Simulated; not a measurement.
# BaTa3O2: from a guess to a relaxed structure, part 2 of 3

Where does this trial cell of BaTa3O2 go when cell and atoms are let free?

DFT PBE, scalar-relativistic, plane waves, PAW. Earlier steps stand in the parts before.

## 5. Another rough relaxation

The end of the coarse run is made exact in the group found at a tolerance of 0.06 Å and reduced to its primitive cell.

input.yaml reads:

```yaml
crystal:
  lattice:
    - [2.9223646145, -6.507139456, 0.0]
    - [2.9223646145, 6.507139456, 0.0]
    - [0.0, 0.0, 2.8961873669]
  atoms:
    - { symbol: Ba, position: [0.5, 0.5, 0.0] }
    - { symbol: Ta, position: [0.1923835138, 0.8076164862, 0.0] }
    - { symbol: Ta, position: [0.8076164862, 0.1923835138, 0.0] }
    - { symbol: Ta, position: [0.0, 0.0, 0.5] }
    - { symbol: O, position: [0.0, 0.5, 0.5] }
    - { symbol: O, position: [0.5, 0.0, 0.5] }
basis:
  ecutwfc: 420
kpoints:
  mp_grid: { grid: [4, 4, 6] }
hamiltonian:
  xc: pbe
scf:
  occupations: { method: gaussian, width: 0.1 }
  lower_state_search: "off"
output:
  forces: true
  stress: true
  eigenvalues: true
relax:
  adjacent_minimum: "off"
  f_tol: 0.04
  max_steps: 70
  cell: { stress_tol: 0.4 }
```

Started as:

```
$ dft run input.yaml --threads 1 --pin off --max-ram 2560MiB --backend cpu --events-out ev --progress --plain --runs-dir out
```

The log of the run:

```text
Warning: RAYON_NUM_THREADS=1 ignored (pool sized by the plan → 1); use --threads N
Engine: dft, x86_64-unknown-linux-gnu
Pseudopotentials: kind: paw
Pseudopotential: Ba, paw, valence charge 10, recommended cutoff 420 eV (normal), Ba.paw
Pseudopotential: Ta, paw, valence charge 13, recommended cutoff 420 eV (normal), Ta.paw
Pseudopotential: O, paw, valence charge 6, recommended cutoff 420 eV (normal), O.paw
Functional definition: PBE
  parameter kappa = 0.804
  parameter beta = 0.06672455060314922
  exchange = pbe_x(kappa = kappa, mu = beta*pi^2/3)
  correlation = pbe_c(beta = beta)
Crystal: 6 atoms, lattice volume = 110.149 Å³
Basis set: ecut = 420 eV, 2137 PW (Γ), exchange–correlation on 96×96×40 points (8 copies of the dense FFT grid, shifted against one another)
Bands: 37, of which v1, the nominal top of the filled ones, is band 31 counted from 1 (30 counted from 0)
Symmetry: 8 space group operations
Space group: Cmmm (ITA 65), of the structure as read, at distance tolerance 4.8e-5 Å
k-points: 28 of 96
Non-local potential: Ba, projectors of the file, l = 0: 3, l = 1: 2, l = 2: 2, l = 3: 2
Non-local potential: Ta, projectors of the file, l = 0: 3, l = 1: 2, l = 2: 2, l = 3: 1
Non-local potential: O, projectors of the file, l = 0: 2, l = 1: 2, l = 2: 1
PAW form: soft (Blöchl's): semilocal exchange-correlation on the pseudo side does not see the compensation charge
PAW one-centre angular grid: Ba, 194 points (default); XC on 64 Gauss nodes
PAW one-centre angular grid: Ta, 590 points (default); XC on 64 Gauss nodes
PAW one-centre angular grid: O, 110 points (default); XC on 64 Gauss nodes
Initial density: superposition of atomic densities (neutral atoms: chi_scale 0, normalization atom), corrected by the library's trained network
Initial wavefunctions: pseudopotential atomic-orbital guess
Functional: x = pbe(κ = 0.804, μ = 0.2195149727645171), c = pbe(β = 0.06672455060314922)
SCF iter   1: F=—  HF=-36880.038079 eV  |F-HF|=—  |Δ(HF+E_count)|=         —  Δρ=1.73e-2  dr2=1.49e0  ethr=1.77e-3  ⟨swp⟩=7.0  Hψ=4807  notcnv=0
preconditioner: auto → Kerker (q_TF=auto, 2.472 Å⁻¹)  [metal: Δε(μ)=0.013 eV  Ē_g=8.900 eV  σ=0.100 eV  W_gap=0.07  n_scr=32 (ndim 8)  ℏωp=20.9 eV  f_vac=0.000  D(μ)=3.94/eV (n_scr^D=32)]
SCF iter   2: F=—  HF=-36879.899023 eV  |F-HF|=—  |Δ(HF+E_count)|=   1.39e-1  Δρ=7.66e-3  dr2=1.27e-1  ethr=1.77e-3  ⟨swp⟩=2.5  Hψ=1396  notcnv=0  defer=19
SCF iter   3: F=—  HF=-36879.879044 eV  |F-HF|=—  |Δ(HF+E_count)|=   2.00e-2  Δρ=3.97e-3  dr2=5.17e-2  ethr=2.08e-4  ⟨swp⟩=2.0  Hψ=1106  notcnv=0  defer=30
SCF iter   4: F=—  HF=-36879.870529 eV  |F-HF|=—  |Δ(HF+E_count)|=   8.52e-3  Δρ=1.08e-3  dr2=2.21e-3  ethr=8.48e-5  ⟨swp⟩=2.0  Hψ=1218  notcnv=0  defer=30
SCF iter   5: F=—  HF=-36879.870670 eV  |F-HF|=—  |Δ(HF+E_count)|=   1.42e-4  Δρ=1.16e-3  dr2=1.51e-3  ethr=3.62e-6  ⟨swp⟩=2.0  Hψ=1859  notcnv=0  defer=30
SCF iter   6: F=—  HF=-36879.870444 eV  |F-HF|=—  |Δ(HF+E_count)|=   2.26e-4  Δρ=2.27e-4  dr2=1.46e-4  ethr=2.48e-6  ⟨swp⟩=2.0  Hψ=1425  notcnv=0  defer=30
SCF iter   7: F=—  HF=-36879.870456 eV  |F-HF|=—  |Δ(HF+E_count)|=   1.15e-5  Δρ=7.57e-5  dr2=1.57e-5  ethr=2.39e-7  ⟨swp⟩=2.0  Hψ=1473  notcnv=0  defer=30
SCF iter   8: F=—  HF=-36879.870380 eV  |F-HF|=—  |Δ(HF+E_count)|=   7.55e-5  Δρ=1.71e-5  dr2=5.39e-7  ethr=2.57e-8  ⟨swp⟩=2.0  Hψ=1794  notcnv=0  defer=34
SCF iter   9: F=-36879.870381 eV  HF=-36879.870381 eV  |F-HF|=3.75e-8  |Δ(HF+E_count)|=   2.38e-7  Δρ=5.35e-6  dr2=8.41e-8  ethr=1.64e-10  ⟨swp⟩=12.3  Hψ=5805  notcnv=0
SCF 1 converged in 9 iterations: F = -36879.870381 eV  dr2 = 8.41e-8
relax step   1: F+E_penalty+E_count = -36879.87038051 eV  Δ(F+E_penalty+E_count) = +0.000e0 eV  max|allowed force component| = 5.653e-2 eV/Å  Δτ_max = 0.0000 Å  P = -0.425 GPa  Ω = 110.149 Å³  (9 SCF iters, dr2 threshold 1.00e-7 eV, accepted)
Crystal: 6 atoms, lattice volume = 110.284 Å³
Basis set: ecut = 420 eV, 2125 PW (Γ), exchange–correlation on 96×96×40 points (8 copies of the dense FFT grid, shifted against one another)
Initial density: handed on by an earlier stage of this run
Initial wavefunctions: those handed on with the density
iter 1 solved again at ethr=3.15e-5 eV; its pass at ethr=3.10e-3 eV (dr2=1.92e-2 eV) is discarded
SCF iter   1: F=—  HF=-36879.874719 eV  |F-HF|=—  |Δ(HF+E_count)|=         —  Δρ=3.07e-3  dr2=1.94e-2  ethr=3.15e-5  ⟨swp⟩=2.0  Hψ=5624  notcnv=0
preconditioner: auto → Kerker (q_TF=auto, 2.472 Å⁻¹)  [metal: Δε(μ)=0.041 eV  Ē_g=8.896 eV  σ=0.100 eV  W_gap=0.23  n_scr=24 (ndim 8)  ℏωp=20.8 eV  f_vac=0.000  D(μ)=3.34/eV (n_scr^D=20)]
SCF iter   2: F=—  HF=-36879.871467 eV  |F-HF|=—  |Δ(HF+E_count)|=   3.25e-3  Δρ=1.55e-3  dr2=4.26e-3  ethr=3.15e-5  ⟨swp⟩=2.0  Hψ=1299  notcnv=0
SCF iter   3: F=—  HF=-36879.870396 eV  |F-HF|=—  |Δ(HF+E_count)|=   1.07e-3  Δρ=7.12e-4  dr2=1.03e-3  ethr=6.99e-6  ⟨swp⟩=2.1  Hψ=1583  notcnv=0
SCF iter   4: F=—  HF=-36879.870135 eV  |F-HF|=—  |Δ(HF+E_count)|=   2.60e-4  Δρ=2.26e-4  dr2=6.93e-5  ethr=1.69e-6  ⟨swp⟩=2.0  Hψ=1636  notcnv=0
SCF iter   5: F=—  HF=-36879.870058 eV  |F-HF|=—  |Δ(HF+E_count)|=   7.71e-5  Δρ=1.48e-4  dr2=3.82e-5  ethr=1.14e-7  ⟨swp⟩=2.0  Hψ=1721  notcnv=0
SCF iter   6: F=—  HF=-36879.870054 eV  |F-HF|=—  |Δ(HF+E_count)|=   3.99e-6  Δρ=3.03e-5  dr2=1.61e-6  ethr=6.27e-8  ⟨swp⟩=2.0  Hψ=1527  notcnv=0
SCF iter   7: F=-36879.870055 eV  HF=-36879.870055 eV  |F-HF|=9.21e-8  |Δ(HF+E_count)|=   3.34e-7  Δρ=7.49e-6  dr2=1.84e-7  ethr=9.84e-10  ⟨swp⟩=7.8  Hψ=5223  notcnv=0
the search or the solves at the SCF's close seem to have found levels that the self-consistency loop had missed (the run counts 1). By its estimate they hold under 1e-12 electrons; where the run keeps them, the occupations were computed again with them
SCF 2 converged in 7 iterations: F = -36879.870055 eV  dr2 = 1.84e-7
relax step   2: F+E_penalty+E_count = -36879.87005459 eV  Δ(F+E_penalty+E_count) = +3.259e-4 eV  max|allowed force component| = 4.920e-2 eV/Å  Δτ_max = 0.0037 Å  P = +0.165 GPa  Ω = 110.284 Å³  energy of the carried Pulay correction = -2.070e-4 eV  (7 SCF iters, dr2 threshold 6.00e-7 eV, rejected (line search))
Crystal: 6 atoms, lattice volume = 110.058 Å³
Basis set: ecut = 420 eV, 2129 PW (Γ), exchange–correlation on 96×96×40 points (8 copies of the dense FFT grid, shifted against one another)
iter 1 solved again at ethr=1.12e-5 eV; its pass at ethr=3.10e-3 eV (dr2=6.82e-3 eV) is discarded
SCF iter   1: F=—  HF=-36879.876742 eV  |F-HF|=—  |Δ(HF+E_count)|=         —  Δρ=1.75e-3  dr2=6.79e-3  ethr=1.12e-5  ⟨swp⟩=1.9  Hψ=5476  notcnv=0
preconditioner: auto → Kerker (q_TF=auto, 2.473 Å⁻¹)  [metal: Δε(μ)=0.038 eV  Ē_g=8.926 eV  σ=0.100 eV  W_gap=0.21  n_scr=24 (ndim 8)  ℏωp=20.9 eV  f_vac=0.000  D(μ)=3.35/eV (n_scr^D=16)]
SCF iter   2: F=—  HF=-36879.875683 eV  |F-HF|=—  |Δ(HF+E_count)|=   1.06e-3  Δρ=8.54e-4  dr2=1.17e-3  ethr=1.11e-5  ⟨swp⟩=2.0  Hψ=1221  notcnv=0
SCF iter   3: F=—  HF=-36879.875383 eV  |F-HF|=—  |Δ(HF+E_count)|=   3.00e-4  Δρ=3.92e-4  dr2=3.19e-4  ethr=1.91e-6  ⟨swp⟩=2.1  Hψ=1682  notcnv=0
SCF iter   4: F=—  HF=-36879.875302 eV  |F-HF|=—  |Δ(HF+E_count)|=   8.11e-5  Δρ=1.26e-4  dr2=1.82e-5  ethr=5.23e-7  ⟨swp⟩=2.1  Hψ=1566  notcnv=0
SCF iter   5: F=—  HF=-36879.875221 eV  |F-HF|=—  |Δ(HF+E_count)|=   8.16e-5  Δρ=7.37e-5  dr2=8.78e-6  ethr=2.99e-8  ⟨swp⟩=2.0  Hψ=1721  notcnv=0
SCF iter   6: F=—  HF=-36879.875220 eV  |F-HF|=—  |Δ(HF+E_count)|=   7.60e-7  Δρ=1.53e-5  dr2=3.53e-7  ethr=1.44e-8  ⟨swp⟩=2.0  Hψ=1504  notcnv=0
SCF iter   7: F=—  HF=-36879.875221 eV  |F-HF|=—  |Δ(HF+E_count)|=   9.20e-7  Δρ=4.03e-6  dr2=5.02e-8  ethr=5.79e-10  ⟨swp⟩=2.0  Hψ=1691  notcnv=0
SCF iter   8: F=-36879.875221 eV  HF=-36879.875221 eV  |F-HF|=1.24e-9  |Δ(HF+E_count)|=   4.71e-9  Δρ=9.13e-7  dr2=2.46e-9  ethr=6.30e-12  ⟨swp⟩=4.9  Hψ=5089  notcnv=0
SCF 3 converged in 8 iterations: F = -36879.875221 eV  dr2 = 2.46e-9
relax step   3: F+E_penalty+E_count = -36879.87522091 eV  Δ(F+E_penalty+E_count) = -4.840e-3 eV  max|allowed force component| = 1.399e-2 eV/Å  Δτ_max = 0.0028 Å  P = -0.010 GPa  Ω = 110.058 Å³  energy of the carried Pulay correction = +1.395e-4 eV  (8 SCF iters, accepted)
Initial wavefunctions: pseudopotential atomic-orbital guess (no wavefunctions were taken with the density)
iter 1 solved again at ethr=7.75e-7 eV; its pass at ethr=3.10e-3 eV (dr2=4.72e-4 eV) is discarded
SCF iter   1: F=—  HF=-36879.875246 eV  |F-HF|=—  |Δ(HF+E_count)|=         —  Δρ=6.29e-5  dr2=1.93e-7  ethr=7.75e-7  ⟨swp⟩=3.1  Hψ=7825  notcnv=0
eigensolver tolerance schedule: the retry pair's looser diagonalisation over-reported the residual by 2451.44 of it (diagonalisation noise at 1.58 of the residual, at the tolerance the schedule requests for it); recorded, not acted on — ethr = c·dr2/N_el stays at c = 1.0e-1
preconditioner: auto → Kerker (q_TF=auto, 2.473 Å⁻¹)  [metal: Δε(μ)=0.047 eV  Ē_g=8.936 eV  σ=0.100 eV  W_gap=0.26  n_scr=24 (ndim 8)  ℏωp=20.9 eV  f_vac=0.000  D(μ)=3.31/eV (n_scr^D=16)]
SCF iter   2: F=—  HF=-36879.875189 eV  |F-HF|=—  |Δ(HF+E_count)|=   5.71e-5  Δρ=3.21e-5  dr2=5.02e-8  ethr=3.16e-10  ⟨swp⟩=2.9  Hψ=2273  notcnv=0
SCF iter   3: F=-36879.875197 eV  HF=-36879.875197 eV  |F-HF|=2.31e-9  |Δ(HF+E_count)|=   7.37e-6  Δρ=1.27e-6  dr2=8.68e-10  ethr=6.30e-12  ⟨swp⟩=6.8  Hψ=5714  notcnv=0
SCF 4 converged in 3 iterations: F = -36879.875197 eV  dr2 = 8.68e-10
relax step   4: F+E_penalty+E_count = -36879.87519672 eV  Δ(F+E_penalty+E_count) = +2.419e-5 eV  max|allowed force component| = 1.395e-2 eV/Å  Δτ_max = 0.0000 Å  P = -0.010 GPa  Ω = 110.058 Å³  stress off target by 1.58e-1 GPa  SCF on the basis re-selected at this cell (its energy is not comparable with the rows above)  (3 SCF iters)
basis re-selected at this cell: Δ(F+E_penalty+E_count) = +2.419e-5 eV, ΔP = -0.000 GPa vs the last step (what re-selecting the basis moved, of the pressure what is left beyond the Pulay correction that the steps carried, after the strain that the cell walked since its last selection, with what the two solves' SCF thresholds leave and, on support functions, any second-order correction that the steps lacked; it is no measure of the basis error at this ecutwfc). This SCF's stress stands 1.58e-1 GPa from its target on what of the cell is left free (relax.cell.stress_tol is 4.00e-1 GPa) and its largest allowed force component is 1.40e-2 eV/Å (relax.f_tol is 4.00e-2 eV/Å): within both
SCF converged after 3 iterations
Free energy (F): -36879.875197 eV
Harris-Foulkes:  -36879.875197 eV  (|F-HF|=2.31e-9)
Internal energy: -36879.858638 eV  (E = F + TS)
E sigma→0 (E₀):  -36879.866918 eV
Entropy (-TS):   -0.016558 eV (-2.760 meV/atom)
Fermi energy:    14.402375 eV
--- Per-component energies (eV) ---
  E_band       = -477.978270
  E_kinetic    = 1617.826559
  E_local      = -3660.910903  (includes V_loc(G=0)·N_el)
  E_nonlocal   = 197.631446
  E_hartree    = 1373.876202
  E_xc         = -970.224155
  E_vxc        = -935.427475  (∫ρ·V_xc dr)
  E_paw        = -30731.369439  (= ΣΔE_a)
  E_vpaw       = -444.854818  (= ΣTr[D̂ρ^β])
  E_aug_tail   = 0.005217  (compensation charges beyond the density's cutoff)
  E_ewald      = -4706.693565
  E_smearing   = -0.016558  (= −TS)
  E_closure    = 0.000000  (closes the sum)
  Σ components = -36879.875197   (vs F -36879.875197, Δ=0.00e0)
--- Forces (eV/Å), atoms counted from 1 ---
  atom   1  Ba    -0.00000000     0.00000000     0.00000000
  atom   2  Ta     0.00000000    -0.01395267     0.00000000
  atom   3  Ta     0.00000000     0.01395267     0.00000000
  atom   4  Ta     0.00000000     0.00000000     0.00000000
  atom   5  O      0.00000000     0.00000000     0.00000000
  atom   6  O     -0.00000000     0.00000000     0.00000000
  max |Σ_I F_I| component: 8.68e-30 eV/Å
--- Stress (GPa, compression-positive) ---
        0.127673       0.000000       0.000000
        0.000000      -0.001017       0.000000
        0.000000       0.000000      -0.157808
  P = ⅓ Tr σ = -0.0104 GPa (-0.104 kbar)
--- Band table (eV; the first three rows and the last of 28) ---
  k-point 0: bands = ["-54.4874", "-54.4778", "-52.8415", "-21.4305", "-21.1716", "-20.8915", "-20.8759", "-20.5851", "-20.5479", "-19.5487", "-19.2308", "-18.9519", "-14.1332", "-6.6186", "-5.7717", "0.6442", "0.7556", "3.9783", "5.3690", "7.7445", "7.9071", "8.7269", "8.7823", "8.9553", "9.1881", "11.0472", "12.0175", "12.9895", "13.4191", "14.0138", "14.6742", "15.3198", "15.4789", "15.6352", "15.8715", "16.3840", "16.4142"]
  k-point 1: bands = ["-54.4754", "-54.4660", "-52.8301", "-21.3883", "-21.1447", "-20.8721", "-20.8533", "-20.7927", "-20.7622", "-19.5274", "-19.2190", "-19.1403", "-13.8638", "-6.3892", "-5.8652", "0.8845", "0.9785", "2.0887", "5.9838", "7.5685", "7.7953", "7.8649", "8.0966", "8.9523", "10.0644", "11.9781", "12.4980", "13.3522", "13.7942", "14.1014", "14.3025", "14.8558", "15.4070", "16.1422", "16.2377", "16.6458", "16.7241"]
  k-point 2: bands = ["-54.4512", "-54.4422", "-52.8071", "-21.3023", "-21.2358", "-21.1694", "-21.0902", "-20.8195", "-20.7706", "-19.4935", "-19.4844", "-19.2043", "-13.2410", "-6.0606", "-5.9393", "-0.7099", "1.4238", "1.4730", "6.3484", "6.8930", "6.9926", "7.0926", "8.3192", "9.4704", "11.3480", "12.3013", "13.0792", "13.6233", "13.8310", "14.2530", "14.7089", "14.8804", "15.4867", "15.9502", "16.0167", "16.1229", "16.3160"]
  k-point 27: bands = ["-54.4391", "-54.4303", "-52.7956", "-21.4556", "-21.3406", "-21.2586", "-21.0625", "-20.7736", "-20.7674", "-19.6549", "-19.4627", "-19.2014", "-12.8702", "-6.1620", "-5.7151", "-1.9204", "1.7105", "1.7531", "5.8103", "6.5082", "6.9228", "7.0289", "8.7544", "9.7800", "11.9500", "12.7809", "13.1184", "13.5121", "13.6917", "13.7335", "14.3661", "14.3685", "14.5162", "15.1865", "15.5139", "16.4234", "17.4143"]
--- Relaxed structure (3 steps of the walk, 2 accepted, 1 SCFs on fresh bases) ---
  F+E_penalty+E_count = -36879.87519672 eV   max|allowed force component| = 1.395e-2 eV/Å   (the final SCF, on the basis selected at the relaxed cell)
  cell:  # Å, volume = 110.0584 Å³
    - [2.9339703535616, -6.514710554992474, 0.0]
    - [2.9339703535616, 6.514710554992474, 0.0]
    - [0.0, 0.0, 2.879005225131275]
  atoms:
    - { symbol: Ba, position: [0.5, 0.5, 0.0] }
    - { symbol: Ta, position: [0.19259927364877344, 0.8074007263512266, 0.0] }
    - { symbol: Ta, position: [0.8074007263512266, 0.19259927364877344, 0.0] }
    - { symbol: Ta, position: [1.3322861267997265e-35, 1.825572502840995e-35, 0.49999999999999994] }
    - { symbol: O, position: [0.0, 0.5, 0.49999999999999994] }
    - { symbol: O, position: [0.5, 0.0, 0.49999999999999994] }
```

It took 84 s on 1 thread of Intel Xeon at 2.50GHz (Skylake/Cascade Lake), shared host; peak memory 0.46 GiB.

Relaxation path:

```
step  E - E(step 1) (eV/cell)  largest force component (eV/Å)  pressure (GPa)  volume (Å³)
   1                   0.0000                          0.0565           -0.42       110.15
   2                   0.0003                          0.0492            0.16       110.28
   3                  -0.0048                          0.0140           -0.01       110.06
   4                  -0.0048                          0.0140           -0.01       110.06
```

Step 1 is the start. Step 4 repeats the geometry before it on a plane-wave basis chosen anew for that cell, so its energy need not be comparable with the rows above. Step 2 was tried and not accepted.

Lengths and angles in the start's conventional setting:

|  | before | after | change |
| --- | --- | --- | --- |
| a (Å) | 5.845 | 5.868 | +0.4 % |
| b (Å) | 13.014 | 13.029 | +0.1 % |
| c (Å) | 2.896 | 2.879 | -0.6 % |
| volume (Å³/atom) | 18.36 | 18.34 | -0.1 % |
| shortest distance (Å) | 2.190 | 2.187 | -0.1 % |
| space group (0.01 Å) | Cmmm | Cmmm | same |

Forces and stress were held to the start's 8 operations: a distortion of lower symmetry was not tested.

## 6. Spin check on a coarse mesh

input.yaml reads:

```yaml
crystal:
  lattice:
    - [2.9339703536, -6.514710555, 0.0]
    - [2.9339703536, 6.514710555, 0.0]
    - [0.0, 0.0, 2.8790052251]
  atoms:
    - { symbol: Ba, position: [0.5, 0.5, 0.0] }
    - { symbol: Ta, position: [0.1925992736, 0.8074007264, 0.0], spin: 1.0 }
    - { symbol: Ta, position: [0.8074007264, 0.1925992736, 0.0], spin: 1.0 }
    - { symbol: Ta, position: [0.0, 0.0, 0.5], spin: 1.0 }
    - { symbol: O, position: [0.0, 0.5, 0.5] }
    - { symbol: O, position: [0.5, 0.0, 0.5] }
basis:
  ecutwfc: 420
kpoints:
  mp_grid: { grid: [4, 4, 6] }
hamiltonian:
  xc: pbe
scf:
  occupations: { method: gaussian, width: 0.1 }
  lower_state_search: "off"
output:
  forces: true
  stress: true
  eigenvalues: true
  populations: true
magnetization:
  spin_polarized: true
```

Started as:

```
$ dft run input.yaml --threads 1 --pin off --max-ram 2560MiB --backend cpu --events-out ev --progress --plain --runs-dir out
```

The log of the run (excerpt; [...] marks lines left out):

```text
[...]
SCF converged after 16 iterations
Magnetization: 0.0000 μB (30.5000 up, 30.5000 down)
Absolute magnetization: 0.0000 μB (∫|ρ↑−ρ↓|, with the PAW one-centre terms)
Spin contamination: 0.0000 ħ² per cell (⟨S²⟩ above its minimum at these occupations)
[...]
        0.000000       0.000000      -0.157807
  P = ⅓ Tr σ = -0.0104 GPa (-0.104 kbar)
--- Band table (eV; the first three rows and the last of 56) ---
[...]
--- Löwdin populations: 6 sites ---
  site symbol       q [e]    m [muB]
     0     Ba      8.3065     0.0000
     1     Ta     12.4217     0.0000
     2     Ta     12.4217     0.0000
     3     Ta     13.3091     0.0000
     4      O      6.6748    -0.0000
     5      O      6.6748    -0.0000
  spilling = 0.019530 (of n_electrons = 61.000000)
```

Wall time 85 s (1 thread of Intel Xeon at 2.50GHz (Skylake/Cascade Lake), shared host); peak memory 0.52 GiB.

Per atom:

| atom | Löwdin electrons |
| --- | --- |
| Ba1 | 8.31 |
| Ta2 | 12.42 |
| Ta3 | 12.42 |
| Ta4 | 13.31 |
| O5 | 6.67 |
| O6 | 6.67 |

The Löwdin counts miss 1.19 of the 61 electrons, which the atomic orbitals do not span, so they are no charges.

The same cell is solved with trial moments on Ta. The largest site moment that stays is 0.00 μB and the cell's total 0.00 μB. The workflow keeps spin only above 0.25 μB on a site, so the next run goes without spin.

[end of part 2 of 3]
